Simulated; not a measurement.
# AlGaH (doublet): one geometry, many settings at distance Al1–Ga2 = 5.762 Å, part 2 of 2

Gaussian basis; the settings change from run to run.

### 10 MRCISD+Q(relaxed)(7,6)/6-31G

Contents of in.yaml:

```yaml
crystal:
  periodic: [false, false, false]
  atoms:
    - {symbol: Al, position_ang: [0.000000, 0.000000, 1.380067]}
    - {symbol: Ga, position_ang: [0.000000, 0.000000, -4.381933]}
    - {symbol: H, position_ang: [0.000000, 0.000000, 3.001867]}
basis:
  gaussian: {orbitals: 6-31G}
magnetization: {spin_polarized: false, initial_magnetization: 1}
correlation: {method: fic_mrcisd_q_relaxed, electrons: outside_noble_gas, active_space: {window: {electrons: 7, orbitals: 6}}}
```

Started as:

```bash
$ dft run in.yaml --threads 1 --pin off --events-out ev --progress --plain --max-ram 2393MiB
```

Log:

```text
Functional definition: HF
  name "HF"
  cite "Fock, Z. Phys. 61, 126 (1930) doi:10.1007/BF01340294"
  parent pbe
  exchange = exact_x
  correlation = 0
422 factors; integrals over basis functions are off by at most 4.2e-4 eV
mean field evaluation 1: about -58918.1413 eV, gradient 8.1e0 eV
mean field evaluation 2: about -58918.1484 eV, gradient 8.1e0 eV
mean field evaluation 4: about -58921.3049 eV, gradient 3.2e0 eV
mean field evaluation 8: about -58921.4147 eV, gradient 3.1e-1 eV
mean field evaluation 16: about -58920.0016 eV, gradient 5.0e0 eV
mean field evaluation 32: about -58921.4158 eV, gradient 2.4e-4 eV
mean field evaluation 64: about -58921.3808 eV, gradient 1.0e0 eV
mean field evaluation 96: about -58921.3922 eV, gradient 1.5e0 eV
mean field -58921.41576966 eV, -2165.3220911650 hartree, gradient 1.2e-6 eV, S^2 0.750000; 10 other end points of the search recorded, 0 dependent functions left out
reference -58921.41576966 eV, -2165.3220911650 hartree; 23, 22 occupied and 21, 22 virtual orbitals, 422 factors
state -58922.15073995 eV, -2165.3491008251 hartree
contracted CI cycle   1: correlation 0.00000000 eV, 0.0000000000 hartree, residual 5.54e0 eV
contracted CI cycle   2: correlation -1.12368449 eV, -0.0412946434 hartree, residual 2.41e0 eV
contracted CI cycle   3: correlation -1.23460886 eV, -0.0453710387 hartree, residual 1.08e0 eV
contracted CI cycle   4: correlation -1.26223785 eV, -0.0463863854 hartree, residual 4.31e-1 eV
contracted CI cycle   5: correlation -1.26730600 eV, -0.0465726366 hartree, residual 1.89e-1 eV
contracted CI cycle   6: correlation -1.26840231 eV, -0.0466129250 hartree, residual 9.65e-2 eV
contracted CI cycle   7: correlation -1.26866610 eV, -0.0466226194 hartree, residual 4.48e-2 eV
contracted CI cycle   8: correlation -1.26872299 eV, -0.0466247100 hartree, residual 1.94e-2 eV
contracted CI cycle   9: correlation -1.26873345 eV, -0.0466250943 hartree, residual 8.96e-3 eV
contracted CI cycle  10: correlation -1.26873542 eV, -0.0466251667 hartree, residual 3.39e-3 eV
contracted CI cycle  11: correlation -1.26873577 eV, -0.0466251794 hartree, residual 1.54e-3 eV
contracted CI cycle  12: correlation -1.26873584 eV, -0.0466251822 hartree, residual 8.02e-4 eV
state -58922.15073995 eV, -2165.3491008251 hartree; corrected -58923.51304286 eV, -2165.3991645333 hartree
state -58922.14953534 eV, -2165.3490565564 hartree
contracted CI cycle   1: correlation 0.00000000 eV, 0.0000000000 hartree, residual 5.64e0 eV
contracted CI cycle   2: correlation -1.14378307 eV, -0.0420332526 hartree, residual 2.41e0 eV
contracted CI cycle   3: correlation -1.24687168 eV, -0.0458216892 hartree, residual 1.02e0 eV
contracted CI cycle   4: correlation -1.26860897 eV, -0.0466205196 hartree, residual 3.56e-1 eV
contracted CI cycle   5: correlation -1.27204047 eV, -0.0467466250 hartree, residual 1.49e-1 eV
contracted CI cycle   6: correlation -1.27276580 eV, -0.0467732804 hartree, residual 8.00e-2 eV
contracted CI cycle   7: correlation -1.27295302 eV, -0.0467801605 hartree, residual 4.38e-2 eV
contracted CI cycle   8: correlation -1.27301186 eV, -0.0467823230 hartree, residual 1.91e-2 eV
contracted CI cycle   9: correlation -1.27302164 eV, -0.0467826822 hartree, residual 6.78e-3 eV
contracted CI cycle  10: correlation -1.27302263 eV, -0.0467827188 hartree, residual 2.82e-3 eV
contracted CI cycle  11: correlation -1.27302283 eV, -0.0467827261 hartree, residual 1.13e-3 eV
state -58922.14953534 eV, -2165.3490565564 hartree; corrected -58923.51062404 eV, -2165.3990756436 hartree
state -58922.15073995 eV, -2165.3491008251 hartree; corrected -58923.51304286 eV, -2165.3991645333 hartree
state -58922.02457482 eV, -2165.3444643420 hartree
contracted CI cycle   1: correlation 0.00000000 eV, 0.0000000000 hartree, residual 6.62e0 eV
contracted CI cycle   2: correlation -1.31039243 eV, -0.0481560336 hartree, residual 1.94e0 eV
contracted CI cycle   3: correlation -1.38867173 eV, -0.0510327446 hartree, residual 5.17e-1 eV
contracted CI cycle   4: correlation -1.39499478 eV, -0.0512651126 hartree, residual 2.59e-1 eV
contracted CI cycle   5: correlation -1.39654037 eV, -0.0513219119 hartree, residual 6.16e-2 eV
contracted CI cycle   6: correlation -1.39664299 eV, -0.0513256834 hartree, residual 2.14e-2 eV
contracted CI cycle   7: correlation -1.39665759 eV, -0.0513262199 hartree, residual 7.21e-3 eV
contracted CI cycle   8: correlation -1.39665886 eV, -0.0513262665 hartree, residual 2.30e-3 eV
contracted CI cycle   9: correlation -1.39665906 eV, -0.0513262737 hartree, residual 1.20e-3 eV
state -58922.02457482 eV, -2165.3444643420 hartree; corrected -58923.50880596 eV, -2165.3990088303 hartree
state -58922.15073995 eV, -2165.3491008251 hartree; corrected -58923.51304286 eV, -2165.3991645333 hartree
1 active orbitals were swapped for others, from the solution at -58922.14952562 eV, -2165.3490561991 hartree to that at -58922.15049821 eV, -2165.3490919412 hartree; typed "places" are swapped only where nearly empty or full, and so, without "given_window_search", are "orbital_numbers", "shells" and a window whose orbitals a file names under [Active]
Total energy: -58923.51304286 eV, -2165.3991645333 hartree
```

It took 14 s on 1 thread of Arm Neoverse V2, shared host.

From the report: 148 determinants; active occupations 2.00, 1.97, 1.96, 1.00, 0.04, 0.03.

### 11 All runs side by side

Where basis and cores are those of an earlier FCI/6-31G run (-58923.4739 eV), and the state is the same kind, the miss against it is given.

```tsv
level	correlated	functions	energy (eV)	from FCI (meV)	time
NEVPT2(5,5)/6-31G	valence	44	-58927.4810		7 s
CISD/def2-SVPD	outside noble gas	70	-58925.1670		6.5 s
HF/def2-mTZVP		61	-58930.9710		1.5 s
HF/6-31G		44	-58921.4158		1.8 s
HF/6-31G		44	-58921.4158	2058.1	1.2 s
BCCD/6-31G (beside a point charge, on PBE0 orbitals)	outside noble gas	44	-58923.5070		18 s
CASCI(3,5)/6-31G		44	-58921.5764	1897.5	1.3 s
CCSDT(Q)/B/6-31G (on B3LYP orbitals)	outside noble gas	44	-58923.3667	107.2	20 s
MRCISD+Q(relaxed)(7,6)/6-31G	outside noble gas	44	-58923.5130	-39.2	14 s
```

### 12 Summary of results

What follows sums up all 2 parts.

| quantity | value |
| --- | --- |
| runs | 9 |
| quickest | HF/6-31G, 1.2 s |
| slowest | CCSDT(Q)/B/6-31G (on B3LYP orbitals), 20 s |

In words: Total energies in different bases, with other cores or another treatment of relativity can't be set against each other. CCSDT(Q)/B/6-31G (on B3LYP orbitals) took 17 times as long as HF/6-31G; the jobs differ in more than the method. Among the correlated runs with a miss given, it spans -39 to +107 meV. Hartree-Fock, CASSCF and CASCI lack dynamic correlation by design. Cores frozen from Kohn-Sham orbitals shift the total energy.
